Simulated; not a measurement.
# Fe2As: magnetic states, part 2 of 2

Aim: for Fe2As, compare magnetic states.

DFT r2SCAN, scalar-relativistic, plane waves, PAW. Earlier steps stand in the parts before.

### Step 3. Relaxing cell and atoms: moments ++++++++

The input, input.yaml:

```yaml
crystal:
  lattice:
    - [3.627, 0.0, 0.0]
    - [0.0, 3.627, 0.0]
    - [0.0, 0.0, 11.946]
  atoms:
    - { symbol: Fe, position: [0.0, 0.0, 0.0], spin: 2.0 }
    - { symbol: Fe, position: [0.0, 0.0, 0.5], spin: 2.0 }
    - { symbol: Fe, position: [0.5, 0.5, 0.0], spin: 2.0 }
    - { symbol: Fe, position: [0.5, 0.5, 0.5], spin: 2.0 }
    - { symbol: Fe, position: [0.0, 0.5, 0.165], spin: 2.0 }
    - { symbol: Fe, position: [0.0, 0.5, 0.665], spin: 2.0 }
    - { symbol: Fe, position: [0.5, 0.0, 0.335], spin: 2.0 }
    - { symbol: Fe, position: [0.5, 0.0, 0.835], spin: 2.0 }
    - { symbol: As, position: [0.0, 0.5, 0.3675] }
    - { symbol: As, position: [0.0, 0.5, 0.8675] }
    - { symbol: As, position: [0.5, 0.0, 0.1325] }
    - { symbol: As, position: [0.5, 0.0, 0.6325] }
magnetization:
  spin_polarized: true
scf:
  occupations: { method: gaussian, width: 0.05 }
output:
  forces: true
  stress: true
  populations: true
hamiltonian:
  xc: r2scan
relax:
  f_tol: 0.01
  cell: { stress_tol: 0.05 }
kpoints:
  mp_grid: { grid: [14, 14, 4] }
```

Started as:

```sh
$ dft run input.yaml --threads 4 --pin off --max-ram 10240MiB --backend cpu --events-out ev --progress --plain --runs-dir out
```

The program printed:

```text
Warning: RAYON_NUM_THREADS=4 ignored (pool sized by the plan → 4); use --threads N
[... 10 set-up lines as earlier in the session ...]
Crystal: 12 atoms, lattice volume = 157.151 Å³
Basis set: ecut = 500 eV, 4043 PW (Γ), exchange–correlation on 108×108×360 points (64 copies of the dense FFT grid, shifted against one another)
Bands: 123, of which v1, the nominal top of the filled ones, is band 94 counted from 1 (93 counted from 0)
Symmetry: 32 space group operations
[... 1 set-up line as earlier in the session ...]
Magnetic group: BNS 129.411 (UNI 1071), of the structure as read, at distance tolerance 5.4e-5 Å
k-points: 108 of 784
[... 8 set-up lines as earlier in the session ...]
Starting moments: Σ|m| = 16 μB on 8 of 12 sites
[... 2 set-up lines as earlier in the session ...]
iter 1 solved again at ethr=2.26e-3 eV; its pass at ethr=3.10e-3 eV (dr2=4.26e0 eV) is discarded
SCF iter   1: F=—  HF=-55336.358976 eV  |F-HF|=—  |Δ(HF+E_count)|=         —  Δρ=6.67e-2 (↑2.85e-2 ↓6.67e-2)  dr2=5.34e0  dr2_τ=6.57e-2  dr2_m=2.60e0  M=16.876 μB ∫|m|=17.877 μB  β_m=1.00  ethr=2.26e-3  ⟨swp⟩=3.0  Hψ=137731  notcnv=0
Mixer restart at iter 1: flushing history
preconditioner: auto → Kerker (q_TF=auto, 2.811 Å⁻¹)  [metal: Δε(μ)=0.001 eV  Ē_g=8.081 eV  σ=0.050 eV  W_gap=0.02  n_scr=66 (ndim 8)  ℏωp=27.1 eV  f_vac=0.000  D(μ)=20.64/eV (n_scr^D=294)]
spin=Collinear: Kerker preconditioning applied to the charge; magnetization (m = ρ↑ − ρ↓) channel mixes plain (no charge-response kernel on spin).
SCF iter   2: F=—  HF=-55336.068131 eV  |F-HF|=—  |Δ(HF+E_count)|=   2.91e-1  Δρ=1.83e-2 (↑1.83e-2 ↓1.83e-2)  dr2=2.98e0  dr2_τ=1.78e-2  dr2_m=2.38e-1  M=17.451 μB ∫|m|=18.989 μB  β_m=1.00  ethr=2.26e-3  ⟨swp⟩=3.0  Hψ=49561  notcnv=0  defer=3416  κ⁻¹=1.0e0(r=1)
SCF iter   3: F=—  HF=-55339.602381 eV  |F-HF|=—  |Δ(HF+E_count)|=    3.53e0  Δρ=1.56e-2 (↑1.56e-2 ↓1.33e-2)  dr2=2.93e0  dr2_τ=5.17e-3  dr2_m=9.92e-2  M=18.026 μB ∫|m|=19.688 μB  β_m=1.00  ethr=1.59e-3  ⟨swp⟩=2.1  Hψ=33317  notcnv=0  defer=3411  κ⁻¹=9.6e-3(r=2)
SCF iter   4: F=—  HF=-55344.096329 eV  |F-HF|=—  |Δ(HF+E_count)|=    4.49e0  Δρ=9.89e-3 (↑9.89e-3 ↓7.94e-3)  dr2=1.91e0  dr2_τ=1.33e-3  dr2_m=6.76e-3  M=19.169 μB ∫|m|=20.890 μB  β_m=1.00  ethr=1.56e-3  ⟨swp⟩=2.8  Hψ=36673  notcnv=0  defer=3409  κ⁻¹=7.8e-3(r=3)
SCF iter   5: F=—  HF=-55341.028646 eV  |F-HF|=—  |Δ(HF+E_count)|=    3.07e0  Δρ=1.29e-2 (↑1.29e-2 ↓1.11e-2)  dr2=2.16e-1  dr2_τ=6.82e-3  dr2_m=1.18e-1  M=20.819 μB ∫|m|=22.552 μB  β_m=1.00  ethr=1.02e-3  ⟨swp⟩=3.0  Hψ=56287  notcnv=0  defer=3323  κ⁻¹=2.2e-3(r=4)
SCF iter   6: F=—  HF=-55344.368948 eV  |F-HF|=—  |Δ(HF+E_count)|=         —  Δρ=1.40e-2 (↑8.90e-3 ↓1.40e-2)  dr2=1.01e-1  dr2_τ=4.57e-3  dr2_m=1.65e-1  M=20.899 μB ∫|m|=22.501 μB  β_m=1.00  ethr=1.15e-4  ⟨swp⟩=3.0  Hψ=54774  notcnv=0  defer=3310  κ⁻¹=2.2e-3(r=4)
SCF iter   7: F=—  HF=-55344.631745 eV  |F-HF|=—  |Δ(HF+E_count)|=         —  Δρ=6.73e-3 (↑3.80e-3 ↓6.73e-3)  dr2=7.62e-2  dr2_τ=9.20e-4  dr2_m=1.44e-2  M=20.839 μB ∫|m|=22.475 μB  β_m=1.00  ethr=5.39e-5  ⟨swp⟩=2.7  Hψ=52926  notcnv=0  defer=3263  κ⁻¹=2.2e-3(r=4)
SCF iter   8: F=—  HF=-55345.100461 eV  |F-HF|=—  |Δ(HF+E_count)|=   4.69e-1  Δρ=1.88e-2 (↑5.78e-3 ↓1.88e-2)  dr2=9.90e-1  dr2_τ=3.84e-3  dr2_m=7.66e-2  M=21.362 μB ∫|m|=22.881 μB  β_m=1.00  ethr=2.66e-5  ⟨swp⟩=2.1  Hψ=49925  notcnv=0  defer=3263  κ⁻¹=2.2e-3(r=4)
SCF iter   9: F=—  HF=-55344.907041 eV  |F-HF|=—  |Δ(HF+E_count)|=   1.93e-1  Δρ=2.85e-3 (↑2.74e-3 ↓2.85e-3)  dr2=2.10e-2  dr2_τ=7.44e-4  dr2_m=5.40e-3  M=21.460 μB ∫|m|=23.008 μB  β_m=1.00  ethr=2.66e-5  ⟨swp⟩=2.9  Hψ=52816  notcnv=0  defer=3263  κ⁻¹=2.0e-3(r=5)
SCF iter  10: F=—  HF=-55344.965350 eV  |F-HF|=—  |Δ(HF+E_count)|=   5.83e-2  Δρ=1.97e-3 (↑1.62e-3 ↓1.97e-3)  dr2=8.96e-3  dr2_τ=2.17e-4  dr2_m=1.84e-3  M=21.508 μB ∫|m|=23.033 μB  β_m=1.00  ethr=1.12e-5  ⟨swp⟩=2.1  Hψ=44149  notcnv=0  defer=3250  κ⁻¹=7.8e-4(r=6)
SCF iter  11: F=—  HF=-55345.042464 eV  |F-HF|=—  |Δ(HF+E_count)|=   7.71e-2  Δρ=1.30e-3 (↑1.30e-3 ↓1.04e-3)  dr2=5.31e-3  dr2_τ=2.67e-5  dr2_m=3.80e-4  M=21.551 μB ∫|m|=23.075 μB  β_m=1.00  ethr=4.77e-6  ⟨swp⟩=2.0  Hψ=49609  notcnv=0  defer=3268  κ⁻¹=1.6e-4(r=7)
SCF iter  12: F=—  HF=-55345.075030 eV  |F-HF|=—  |Δ(HF+E_count)|=   3.26e-2  Δρ=9.00e-4 (↑9.00e-4 ↓7.12e-4)  dr2=3.07e-3  dr2_τ=1.45e-5  dr2_m=2.95e-4  M=21.592 μB ∫|m|=23.134 μB  β_m=1.00  ethr=2.82e-6  ⟨swp⟩=2.0  Hψ=47272  notcnv=0  defer=3268  κ⁻¹=4.4e-5(r=8)
SCF iter  13: F=—  HF=-55345.092564 eV  |F-HF|=—  |Δ(HF+E_count)|=   1.75e-2  Δρ=1.02e-3 (↑1.02e-3 ↓6.27e-4)  dr2=6.49e-4  dr2_τ=2.78e-5  dr2_m=8.55e-4  M=21.658 μB ∫|m|=23.220 μB  β_m=1.00  ethr=1.63e-6  ⟨swp⟩=2.0  Hψ=47086  notcnv=0  defer=3268  κ⁻¹=3.3e-5(r=8)
SCF iter  14: F=—  HF=-55345.094418 eV  |F-HF|=—  |Δ(HF+E_count)|=   1.85e-3  Δρ=3.56e-4 (↑3.56e-4 ↓2.12e-4)  dr2=3.27e-4  dr2_τ=2.91e-6  dr2_m=1.89e-5  M=21.667 μB ∫|m|=23.230 μB  β_m=1.00  ethr=3.45e-7  ⟨swp⟩=2.0  Hψ=46909  notcnv=0  defer=3268  κ⁻¹=9.9e-6(r=8)
SCF iter  15: F=—  HF=-55345.094362 eV  |F-HF|=—  |Δ(HF+E_count)|=   5.51e-5  Δρ=4.47e-4 (↑4.47e-4 ↓1.56e-4)  dr2=2.54e-4  dr2_τ=2.65e-6  dr2_m=8.05e-5  M=21.666 μB ∫|m|=23.229 μB  β_m=1.00  ethr=1.74e-7  ⟨swp⟩=1.2  Hψ=26928  notcnv=0  defer=3268  κ⁻¹=3.6e-6(r=8)
SCF iter  16: F=—  HF=-55345.094239 eV  |F-HF|=—  |Δ(HF+E_count)|=   1.24e-4  Δρ=3.48e-4 (↑2.53e-4 ↓3.48e-4)  dr2=5.81e-5  dr2_τ=3.51e-6  dr2_m=1.18e-4  M=21.662 μB ∫|m|=23.223 μB  β_m=1.00  ethr=1.35e-7  ⟨swp⟩=2.0  Hψ=46466  notcnv=0  defer=3268  κ⁻¹=1.3e-5(r=8)
SCF iter  17: F=—  HF=-55345.094594 eV  |F-HF|=—  |Δ(HF+E_count)|=   3.55e-4  Δρ=7.94e-5 (↑6.74e-5 ↓7.94e-5)  dr2=1.54e-5  dr2_τ=2.23e-7  dr2_m=3.55e-7  M=21.661 μB ∫|m|=23.219 μB  β_m=1.00  ethr=3.09e-8  ⟨swp⟩=2.0  Hψ=46910  notcnv=0  defer=3268  κ⁻¹=1.4e-4(r=8)
SCF iter  18: F=—  HF=-55345.094698 eV  |F-HF|=—  |Δ(HF+E_count)|=   1.04e-4  Δρ=6.22e-5 (↑3.96e-5 ↓6.22e-5)  dr2=8.86e-6  dr2_τ=8.77e-8  dr2_m=5.55e-7  M=21.662 μB ∫|m|=23.220 μB  β_m=1.00  ethr=8.17e-9  ⟨swp⟩=2.0  Hψ=46564  notcnv=0  defer=3268  κ⁻¹=1.1e-4(r=8)
SCF iter  19: F=—  HF=-55345.094697 eV  |F-HF|=—  |Δ(HF+E_count)|=   1.12e-6  Δρ=4.17e-5 (↑3.44e-5 ↓4.17e-5)  dr2=4.19e-6  dr2_τ=3.69e-8  dr2_m=1.58e-7  M=21.662 μB ∫|m|=23.220 μB  β_m=1.00  ethr=4.71e-9  ⟨swp⟩=2.0  Hψ=46694  notcnv=0  defer=3268  κ⁻¹=3.2e-5(r=8)
SCF iter  20: F=—  HF=-55345.094702 eV  |F-HF|=—  |Δ(HF+E_count)|=   5.27e-6  Δρ=3.36e-5 (↑2.01e-5 ↓3.36e-5)  dr2=2.32e-6  dr2_τ=1.13e-8  dr2_m=2.03e-7  M=21.660 μB ∫|m|=23.218 μB  β_m=1.00  ethr=2.23e-9  ⟨swp⟩=2.0  Hψ=45601  notcnv=0  defer=3268  κ⁻¹=3.0e-6(r=8)
SCF iter  21: F=—  HF=-55345.094704 eV  |F-HF|=—  |Δ(HF+E_count)|=   1.79e-6  Δρ=2.20e-5 (↑1.50e-5 ↓2.20e-5)  dr2=8.90e-7  dr2_τ=7.33e-9  dr2_m=4.02e-8  M=21.660 μB ∫|m|=23.218 μB  β_m=1.00  ethr=1.24e-9  ⟨swp⟩=2.0  Hψ=40262  notcnv=0  defer=3268  κ⁻¹=9.5e-6(r=8)
SCF iter  22: F=—  HF=-55345.094709 eV  |F-HF|=—  |Δ(HF+E_count)|=   4.55e-6  Δρ=1.60e-5 (↑8.77e-6 ↓1.60e-5)  dr2=4.44e-7  dr2_τ=3.15e-9  dr2_m=2.68e-8  M=21.659 μB ∫|m|=23.217 μB  β_m=1.00  ethr=4.73e-10  ⟨swp⟩=2.0  Hψ=46974  notcnv=0  defer=3268  κ⁻¹=1.7e-5(r=8)
SCF iter  23: F=—  HF=-55345.094709 eV  |F-HF|=—  |Δ(HF+E_count)|=   7.03e-7  Δρ=1.02e-5 (↑6.88e-6 ↓1.02e-5)  dr2=1.29e-7  dr2_τ=1.05e-9  dr2_m=7.44e-9  M=21.659 μB ∫|m|=23.217 μB  β_m=1.00  ethr=2.36e-10  ⟨swp⟩=2.0  Hψ=46938  notcnv=0  defer=3268  κ⁻¹=5.6e-6(r=8)
SCF iter  24: F=—  HF=-55345.094710 eV  |F-HF|=—  |Δ(HF+E_count)|=   3.95e-7  Δρ=9.32e-6 (↑6.15e-6 ↓9.32e-6)  dr2=8.14e-8  dr2_τ=8.62e-10  dr2_m=5.96e-9  M=21.660 μB ∫|m|=23.217 μB  β_m=1.00  ethr=6.84e-11  ⟨swp⟩=2.0  Hψ=46267  notcnv=0  defer=3268  κ⁻¹=1.3e-5(r=8)
SCF iter  25: F=—  HF=-55345.094710 eV  |F-HF|=—  |Δ(HF+E_count)|=   8.39e-7  Δρ=6.56e-6 (↑3.41e-6 ↓6.56e-6)  dr2=3.88e-8  dr2_τ=6.49e-10  dr2_m=5.04e-9  M=21.660 μB ∫|m|=23.217 μB  β_m=1.00  ethr=4.33e-11  ⟨swp⟩=2.1  Hψ=47043  notcnv=0  defer=3268  κ⁻¹=3.5e-4(r=8)
SCF iter  26: F=—  HF=-55345.094711 eV  |F-HF|=—  |Δ(HF+E_count)|=   1.08e-7  Δρ=4.57e-6 (↑2.30e-6 ↓4.57e-6)  dr2=1.66e-8  dr2_τ=5.01e-10  dr2_m=4.09e-9  M=21.660 μB ∫|m|=23.218 μB  β_m=1.00  ethr=2.06e-11  ⟨swp⟩=2.1  Hψ=47021  notcnv=0  defer=3268  κ⁻¹=1.9e-4(r=8)
SCF iter  27: F=—  HF=-55345.094711 eV  |F-HF|=—  |Δ(HF+E_count)|=   1.74e-7  Δρ=2.39e-6 (↑2.14e-6 ↓2.39e-6)  dr2=6.96e-9  dr2_τ=1.93e-10  dr2_m=8.90e-10  M=21.660 μB ∫|m|=23.217 μB  β_m=1.00  ethr=8.82e-12  ⟨swp⟩=2.3  Hψ=47289  notcnv=0  defer=3268  κ⁻¹=4.4e-4(r=8)
SCF iter  28: F=—  HF=-55345.094711 eV  |F-HF|=—  |Δ(HF+E_count)|=   1.06e-7  Δρ=1.30e-6 (↑1.27e-6 ↓1.30e-6)  dr2=2.69e-9  dr2_τ=6.15e-11  dr2_m=3.12e-10  M=21.660 μB ∫|m|=23.217 μB  β_m=1.00  ethr=3.70e-12  ⟨swp⟩=2.2  Hψ=47220  notcnv=0  defer=3268  κ⁻¹=4.9e-4(r=8)
SCF iter  29: F=-55345.094711 eV  HF=-55345.094711 eV  |F-HF|=9.02e-9  |Δ(HF+E_count)|=   2.72e-8  Δρ=2.89e-6 (↑8.19e-7 ↓2.89e-6)  dr2=1.95e-8  dr2_τ=1.30e-10  dr2_m=1.93e-9  M=21.660 μB ∫|m|=23.217 μB  ethr=1.43e-12  ⟨swp⟩=1.0  Hψ=74397  notcnv=0
SCF 1 converged in 29 iterations: F = -55345.094711 eV  dr2 = 1.95e-8
relax step   1: F+E_penalty+E_count = -55345.09471085 eV  Δ(F+E_penalty+E_count) = +0.000e0 eV  max|allowed force component| = 1.191e0 eV/Å  Δτ_max = 0.0000 Å  P = +7.596 GPa  Ω = 157.151 Å³  (29 SCF iters, dr2 threshold 1.00e-7 eV, accepted)
[... from here on, the SCF cycles and remarks between the steps are left out, and one step in 2 is shown ...]
relax step   2: F+E_penalty+E_count = -55345.49460647 eV  Δ(F+E_penalty+E_count) = -3.999e-1 eV  max|allowed force component| = 6.339e-1 eV/Å  Δτ_max = 0.0516 Å  P = +3.418 GPa  Ω = 161.296 Å³  energy of the carried Pulay correction = -3.840e-3 eV  (16 SCF iters, dr2 threshold 1.20e-6 eV, accepted)
relax step   4: F+E_penalty+E_count = -55345.80309536 eV  Δ(F+E_penalty+E_count) = -3.603e-2 eV  max|allowed force component| = 1.512e-1 eV/Å  Δτ_max = 0.0689 Å  P = +0.402 GPa  Ω = 165.904 Å³  energy of the carried Pulay correction = -7.930e-3 eV  (14 SCF iters, dr2 threshold 1.20e-6 eV, accepted)
relax step   6: F+E_penalty+E_count = -55345.81803240 eV  Δ(F+E_penalty+E_count) = -8.076e-3 eV  max|allowed force component| = 3.422e-2 eV/Å  Δτ_max = 0.0147 Å  P = -0.202 GPa  Ω = 167.831 Å³  energy of the carried Pulay correction = -9.588e-3 eV  (14 SCF iters, dr2 threshold 1.20e-6 eV, accepted)
relax step   8: F+E_penalty+E_count = -55345.81899851 eV  Δ(F+E_penalty+E_count) = +3.062e-4 eV  max|allowed force component| = 7.054e-3 eV/Å  Δτ_max = 0.0094 Å  P = -0.020 GPa  Ω = 168.138 Å³  energy of the carried Pulay correction = -9.850e-3 eV  (14 SCF iters, dr2 threshold 1.79e-8 eV, rejected (line search))
relax step  10: F+E_penalty+E_count = -55345.81929262 eV  Δ(F+E_penalty+E_count) = -8.216e-5 eV  max|allowed force component| = 1.550e-4 eV/Å  Δτ_max = 0.0012 Å  P = +0.002 GPa  Ω = 167.989 Å³  energy of the carried Pulay correction = -9.723e-3 eV  (12 SCF iters, dr2 threshold 9.77e-9 eV, accepted)
relax step  11: F+E_penalty+E_count = -55345.83078807 eV  Δ(F+E_penalty+E_count) = -1.150e-2 eV  max|allowed force component| = 5.154e-4 eV/Å  Δτ_max = 0.0000 Å  P = +0.033 GPa  Ω = 167.989 Å³  stress off target by 4.16e-2 GPa  SCF on the basis re-selected at this cell (its energy is not comparable with the rows above)  (17 SCF iters)
[... 1 line left out ...]
an SCF from antiferromagnetic starting moments (2.68, -2.68, 2.68, -2.68, 2.97, -2.97, -2.97, 2.97, 0.00, 0.00, 0.00, 0.00 Bohr magnetons, atom by atom) was not made, so that it is not known whether that order lies lower: the deck asks for what bars it, or types moments that do (magnetization.spin_polarized, in the input reference, names some of the keys), or the run goes by scf.lower_state_search: light, the default, which as a rule tries one only behind a close that has lost an order of both signs, or on which an open d or half-filled 4f shell of a PAW file has lost a moment that was set nearer to Hund's than to what is left; or, under a Hubbard U, one that names an f shell that the input leaves bare beside given moments, or a larger moment for a shell of low spin that is given one. standard, with a start from the atoms, tries one behind each close (in a relaxation, ahead of its steps or at their end). To set out from that order, type those moments (crystal.atoms[].spin; where shells were raised to Hund's moment, beside crystal.symmetry.detect: false) under scf.lower_state_search: light. The bands of the close that named these starting moments, or of the one ahead of a search that led to it (under cold or Methfessel-Paxton smearing those of the Gaussian ahead of it) read a cost of +52.01 meV for the turn to them, carried on from a small turn (+52.01 by the pairs of d shells alone)
SCF converged after 17 iterations
Stability not checked: this state was not tested for a lower state beside it, because the mixer in use, unlike msr1, does not test its closes by its own steps (another_mixer; see scf.mixing.algorithm and scf.lower_state_search)
Magnetization: 22.2345 μB (105.1173 up, 82.8827 down)
Absolute magnetization: 23.6793 μB (∫|ρ↑−ρ↓|, with the PAW one-centre terms)
Spin contamination: 0.6772 ħ² per cell (⟨S²⟩ above its minimum at these occupations)
Per-site moments (μB) at R_I (Å): [(2.658823538201953, 1.0336891825526717), (2.658823538201953, 1.0336891825526717), (2.658823538201953, 1.0336891825526717), (2.658823538201953, 1.0336891825526717), (2.9416145643992317, 1.033689182552672), (2.9416145643992313, 1.0336891825526717), (2.9416145643992313, 1.0336891825526717), (2.9416145643992313, 1.0336891825526717), (-0.011671193814172353, 1.0382710122431102), (-0.011671193814172238, 1.0382710122431094), (-0.011671193814172254, 1.0382710122431102), (-0.011671193814172583, 1.03827101224311)]
Free energy (F): -55345.830788 eV
Harris-Foulkes:  -55345.830788 eV  (|F-HF|=7.28e-11)
Internal energy: -55345.820879 eV  (E = F + TS)
E sigma→0 (E₀):  -55345.825834 eV
Entropy (-TS):   -0.009909 eV (-0.826 meV/atom)
Fermi energy:    16.073796 eV
--- Per-component energies (eV) ---
  E_band       = -2899.798671
  E_kinetic    = 3208.002397
  E_local      = -25384.735705  (includes V_loc(G=0)·N_el)
  E_nonlocal   = -869.321066
  E_hartree    = 11715.523727
  E_xc         = -1198.734107
  E_vxc        = -1676.408837  (∫ρ·V_xc dr)
  E_paw        = -18441.566228  (= ΣΔE_a)
  E_vpaw       = -1722.246187  (= ΣTr[D̂ρ^β])
  E_aug_tail   = 0.002110  (compensation charges beyond the density's cutoff)
  E_vtau       = 113.861215  (kinetic-family band-sum trace: ∫τ·v_τ [+ j·A + Jᵃ·Aᵃ] dr)
  E_ewald      = -24366.846577
  E_core_change = -8.145430  (= ΣΔE_core)
  E_smearing   = -0.009909  (= −TS)
  E_closure    = -0.000000  (closes the sum)
  Σ components = -55345.830788   (vs F -55345.830788, Δ=0.00e0)
--- Forces (eV/Å), atoms counted from 1 ---
  atom   1  Fe    -0.00000000     0.00000000     0.00000000
  atom   2  Fe    -0.00000000     0.00000000     0.00000000
  atom   3  Fe    -0.00000000     0.00000000    -0.00000000
  atom   4  Fe    -0.00000000     0.00000000    -0.00000000
  atom   5  Fe     0.00000000     0.00000000     0.00051536
  atom   6  Fe     0.00000000     0.00000000     0.00051536
  atom   7  Fe    -0.00000000     0.00000000    -0.00051536
  atom   8  Fe    -0.00000000     0.00000000    -0.00051536
  atom   9  As     0.00000000    -0.00000000     0.00014197
  atom  10  As    -0.00000000    -0.00000000     0.00014197
  atom  11  As    -0.00000000    -0.00000000    -0.00014197
  atom  12  As    -0.00000000    -0.00000000    -0.00014197
  max |Σ_I F_I| component: 5.34e-18 eV/Å
--- Stress (GPa, compression-positive) ---
        0.041603      -0.000000       0.000000
        0.000000       0.041603       0.000000
        0.000000       0.000000       0.016530
  P = ⅓ Tr σ = 0.0332 GPa (0.332 kbar)
--- Band table (eV; the first three rows and the last of 216) ---
[... 4 lines left out ...]
--- Relaxed structure (10 steps of the walk, 9 accepted, 1 SCFs on fresh bases) ---
  F+E_penalty+E_count = -55345.83078807 eV   max|allowed force component| = 5.154e-4 eV/Å   (the final SCF, on the basis selected at the relaxed cell)
  cell:  # Å, volume = 167.9891 Å³
    - [3.803215880119117, -7.483485429929763e-35, 0.0]
    - [5.460921800219016e-35, 3.803215880119117, 0.0]
    - [0.0, 0.0, 11.613930873245197]
  atoms:
    - { symbol: Fe, position: [-5.4858563674989334e-36, -2.2834688074010378e-35, 2.6017463818782675e-19] }
    - { symbol: Fe, position: [3.916737238011429e-34, 1.6272942703677233e-34, 0.5] }
    - { symbol: Fe, position: [0.5, 0.5, 2.6017463818782685e-19] }
    - { symbol: Fe, position: [0.5, 0.5, 0.5] }
    - { symbol: Fe, position: [-4.6347816045379826e-35, 0.5, 0.14052258817460175] }
    - { symbol: Fe, position: [6.648278866795657e-36, 0.5, 0.6405225881746017] }
    - { symbol: Fe, position: [0.5, 5.006087006962043e-35, 0.3594774118253983] }
    - { symbol: Fe, position: [0.5, 4.3177081811703304e-35, 0.8594774118253983] }
    - { symbol: As, position: [-3.3365198812063255e-34, 0.5, 0.35801327655173143] }
    - { symbol: As, position: [-2.8361164409886213e-34, 0.5, 0.8580132765517317] }
    - { symbol: As, position: [0.5, -1.358532681729208e-34, 0.14198672344826854] }
    - { symbol: As, position: [0.5, -2.944623611833756e-35, 0.6419867234482685] }
--- Löwdin populations: 12 sites ---
  site symbol       q [e]    m [muB]
     0     Fe     15.5069     2.6649
     1     Fe     15.5069     2.6649
     2     Fe     15.5069     2.6649
     3     Fe     15.5069     2.6649
     4     Fe     15.4099     2.9600
     5     Fe     15.4099     2.9600
     6     Fe     15.4099     2.9600
     7     Fe     15.4099     2.9600
     8     As     15.6740     0.0344
     9     As     15.6740     0.0344
    10     As     15.6740     0.0344
    11     As     15.6740     0.0344
  spilling = 0.008706 (of n_electrons = 188.000000)
```

Run time: 46 min. Hardware: 4 threads of Arm Neoverse V1, shared host; peak memory 4 GiB.

Relaxation path:

```
step  energy from step 1 (eV/cell)  largest force component (eV/Å)  pressure (GPa)  volume (Å³)
   1                        0.0000                          1.1906            7.60       157.15
   2                       -0.3999                          0.6339            3.42       161.30
   3                       -0.6724                          0.1969            0.00       165.53
   4                       -0.7084                          0.1512            0.40       165.90
   5                       -0.7152                          0.0951           -1.10       168.70
   6                       -0.7233                          0.0342           -0.20       167.83
   7                       -0.7246                          0.0058            0.05       167.80
   8                       -0.7243                          0.0071           -0.02       168.14
   9                       -0.7245                          0.0061           -0.05       168.06
  10                       -0.7246                          0.0002            0.00       167.99
  11                       -0.7361                          0.0005            0.03       167.99
```

Step 1 is the start. Step 11 repeats the geometry before it on a plane-wave basis chosen anew for that cell, so its energy need not be comparable with the rows above. Step 8 was tried and not accepted.

|  | before | after | change |
| --- | --- | --- | --- |
| a (Å) | 3.627 | 3.803 | +4.9 % |
| b (Å) | 3.627 | 3.803 | +4.9 % |
| c (Å) | 11.946 | 11.614 | -2.8 % |
| volume (Å³/atom) | 13.10 | 14.00 | +6.9 % |
| shortest distance (Å) | 2.407 | 2.506 | +4.1 % |
| space group (0.01 Å) | P4/nmm | P4/nmm | same |

The run keeps the 32 symmetry operations of the start, so it could not have lowered the symmetry.

Site by site:

```csv
atom,moment in the atom's sphere (μB),Löwdin electrons
Fe1,2.66,15.51
Fe2,2.66,15.51
Fe3,2.66,15.51
Fe4,2.66,15.51
Fe5,2.94,15.41
Fe6,2.94,15.41
Fe7,2.94,15.41
Fe8,2.94,15.41
As9,-0.01,15.67
As10,-0.01,15.67
As11,-0.01,15.67
As12,-0.01,15.67
```

The Löwdin counts miss 1.64 of the 188 electrons, which the atomic orbitals do not span, so they are no charges.

### Step 4. Results

What follows sums up all 2 parts.

| step | volume (Å³/atom) | pressure (GPa) | energy above the lowest (meV/atom) | gap on the mesh (eV) | moment (μB/cell) | largest site moment (μB) | time |
| --- | --- | --- | --- | --- | --- | --- | --- |
| 2 | 13.98 | 0.0 | 0.0 | 0.00 | 0.00 | 2.93 | 26 min |
| 3 | 14.00 | 0.0 | 4.5 | 0.00 | 22.23 | 2.94 | 46 min |

| quantity | value |
| --- | --- |
| relaxed cell, step 2 (conventional) | a = 3.833 Å, b = 3.833 Å, c = 5.710 Å, α = 90.00°, β = 90.00°, γ = 90.00° |

**Reading.** Among the states tried with r2SCAN, step 2 (moments +−+−+−−+) is lowest, 4.5 meV/atom under the next distinct state, step 3; cells and meshes that differ add noise of their own. The magnetic state reached may not be the lowest one.
